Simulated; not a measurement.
# SbPd (P6_3/mmc): cell relaxations under several functionals, by script

The task is cell relaxations under several functionals, for SbPd (P6_3/mmc).

Computed with an electronic-structure code through its Python package. The levels of theory stand in the script.

## (1) The system

Symmetry: P6_3/mmc, No. 194, hexagonal system. The conventional cell has a = 4.075 Å, b = 4.075 Å, c = 5.591 Å, α = 90.00°, β = 90.00°, γ = 120.00°. Sb (site symmetry -6m2) is surrounded by 6 Pd at 2.74 Å. Pd (site symmetry -3m) has 6 Sb at 2.74 Å and 2 Pd at 2.80 Å in its first shell of neighbours.

No structure file is read: the coordinates are typed or built in the script.

## (2) Script

The input, lattice_sbpd.py:

```python
# -*- coding: utf-8 -*-
'''How the lattice of SbPd depends on the functional.'''

import dft
import numpy as np

params = {
    'kgrid': (7, 7, 4),
    'occupations': 'Methfessel-Paxton',
    'width_ev': 0.15,
}

def edges_and_angles(cell):
    cell = np.asarray(cell)
    a, b, c = np.linalg.norm(cell, axis=1)
    cosines = cell[1] @ cell[2] / (b * c), cell[0] @ cell[2] / (a * c), cell[0] @ cell[1] / (a * b)
    return (a, b, c, *np.degrees(np.arccos(cosines)))

vectors = np.array([
    [4.0753, 0.0, 0.0],
    [-2.03765, 3.529313, 0.0],
    [0.0, 0.0, 5.591],
])
xtal = (
    dft.Lattice.of(vectors)
    .atom('Sb', (1 / 3, 2 / 3, 0.25))
    .atom('Sb', (2 / 3, 1 / 3, 0.75))
    .atom('Pd', (0.0, 0.0, 0.0))
    .atom('Pd', (0.0, 0.0, 0.5))
)

calc = (
    xtal.calculation()
    .kpoints(*params['kgrid'])
    .occupations(params['occupations'], width=params['width_ev'])
    .relax(cell=True, max_steps=100)
)

levels = [('blyp', 'd3bj'), ('pbesol', 'd3bj'), ('pbesol', 'none')]
print('level            a       b       c    alpha   beta  gamma  V/atom  steps')
for name, dispersion in levels:
    seen = []
    run = calc.functional(name, dispersion=dispersion).session().plan()
    done = run.execute(on_event=lambda e: seen.append(e) if e['event'] == 'relax_step' else None)
    cell = done.lattice.cell_ang
    label = name if dispersion == 'none' else f'{name}+{dispersion}'
    print('{:13s} {:7.4f} {:7.4f} {:7.4f} {:6.2f} {:6.2f} {:6.2f}'.format(label, *edges_and_angles(cell)), f'{abs(np.linalg.det(cell)) / len(done.lattice.sites):7.3f} {len(seen):5d}')
```

## (3) What the engine is handed

The package turns the script's settings into the engine's input (first run):

```yaml
crystal:
  lattice:
    - [4.0753, 0.0, 0.0]
    - [-2.03765, 3.529313, 0.0]
    - [0.0, 0.0, 5.591]
  atoms:
    - { symbol: Sb, position: [0.3333333333333333, 0.6666666666666666, 0.25] }
    - { symbol: Sb, position: [0.6666666666666666, 0.3333333333333333, 0.75] }
    - { symbol: Pd, position: [0.0, 0.0, 0.0] }
    - { symbol: Pd, position: [0.0, 0.0, 0.5] }
kpoints:
  mp_grid:
    grid: [7, 7, 4]
hamiltonian:
  xc: blyp
  dispersion: d3bj
scf:
  occupations:
    method: methfessel_paxton
    width: 0.15
relax:
  max_steps: 100
  cell: {}
```

## (4) Launch

Run with:

```
$ python lattice_sbpd.py
```

Standard output:

```text
level            a       b       c    alpha   beta  gamma  V/atom  steps
DeckWarning: basis.ecutwfc = 420 eV, auto-derived from the records' recommended cutoffs: set by Sb (normal level)
blyp+d3bj      4.0851  4.0851  5.6664  90.00  90.00 120.00  20.473     5
pbesol+d3bj    4.0356  4.0356  5.5185  90.00  90.00 120.00  19.459     5
pbesol         4.0898  4.0898  5.5756  90.00  90.00 120.00  20.191     5
```

(Warnings from the package without file and line.)

Wall time 54 s (1 thread of Arm Neoverse V2, shared host); peak memory 0.48 GiB.

## (5) What changed from run to run

The engine's inputs for the other runs:

Run 2, against run 1:

```diff
@@ -15 +15 @@
-  xc: blyp
+  xc: pbesol
```

Run 3, against run 1:

```diff
@@ -15,2 +15,2 @@
-  xc: blyp
-  dispersion: d3bj
+  xc: pbesol
+  dispersion: none
```

## (6) The runs side by side

From the records of these 3 runs:

```tsv
run	functional	dispersion	energy (eV/atom)	final volume (Å³/atom)	SCF cycles in all	CPU time (s)
1	blyp	d3bj	-6746.0604	20.47	30	18
2	pbesol	d3bj	-6658.3969	19.46	32	18
3	pbesol	none	-6657.8255	20.19	25	17
```

Energies are free energies F = E - TS of the smeared occupations. Totals under unlike functionals or potentials can't be compared directly.

## (7) How the relaxation of run 1 went

The steps of the relaxation:

```csv
step,energy from step 1 (eV/cell),largest force component (eV/Å),pressure (GPa),volume (Å³)
1,0.0000,0.0000,2.17,80.42
2,0.0033,0.0000,-2.37,83.74
3,-0.0112,0.0000,0.12,81.81
4,-0.0114,0.0000,0.00,81.89
5,-0.0118,0.0000,-0.01,81.89
```

Step 1 is the start. Step 5 repeats the geometry before it on a plane-wave basis chosen anew for that cell, so its energy need not be comparable with the rows above. Step 2 was tried and not accepted.

|  | before | after | change |
| --- | --- | --- | --- |
| a (Å) | 4.075 | 4.085 | +0.2 % |
| b (Å) | 4.075 | 4.085 | +0.2 % |
| c (Å) | 5.591 | 5.666 | +1.3 % |
| volume (Å³/atom) | 20.10 | 20.47 | +1.8 % |
| shortest distance (Å) | 2.737 | 2.751 | +0.5 % |
| space group (0.01 Å) | P6_3/mmc | P6_3/mmc | same |

The run keeps the 24 symmetry operations of the start, so it could not have lowered the symmetry.

## (8) Path of the relaxation of run 3

Step by step:

```csv
step,E - E(step 1) (eV/cell),largest force component (eV/Å),pressure (GPa),volume (Å³)
1,0.0000,0.0000,0.50,80.42
2,0.0001,0.0000,-0.63,81.19
3,-0.0009,0.0000,0.02,80.75
4,-0.0009,0.0000,0.00,80.76
5,-0.0010,0.0000,0.00,80.76
```

Step 1 is the start. Step 5 repeats the geometry before it on a plane-wave basis chosen anew for that cell, so its energy need not be comparable with the rows above.

|  | before | after | change |
| --- | --- | --- | --- |
| a (Å) | 4.075 | 4.090 | +0.4 % |
| b (Å) | 4.075 | 4.090 | +0.4 % |
| c (Å) | 5.591 | 5.576 | -0.3 % |
| volume (Å³/atom) | 20.10 | 20.19 | +0.4 % |
| shortest distance (Å) | 2.737 | 2.742 | +0.2 % |
| space group (0.01 Å) | P6_3/mmc | P6_3/mmc | same |

Forces and stress were held to the start's 24 operations: a distortion of lower symmetry was not tested.

## (9) Outcome

```
      quantity                                             value
 runs compared                                                 3
relaxed volume  19.46 (pbesol d3bj) to 20.47 Å³/atom (blyp d3bj)
```

From smallest to largest: PBEsol+D3BJ (19.46 Å³ an atom, -3.2 % against the start), PBEsol (20.19 Å³ an atom, +0.4 % against the start) and BLYP+D3BJ (20.47 Å³ an atom, +1.8 % against the start). The spread is 5.2 % in volume. In run 1, the volume grew by 1.8 % over 2 moves, and the space group stayed P6_3/mmc. In run 3, over 3 moves the cell grew by 0.4 % in volume, and the space group stayed P6_3/mmc. Forces vanish by symmetry, so the ions can't move, and the end may be a saddle. BLYP and dispersion corrections can be off by several per cent in the lattices of metals, and by several GPa in the pressure at a fixed cell. The mesh is modest for a metal, so energies can be off by several to tens of meV an atom and pressures by half a GPa or more; differences at equal mesh fare better.
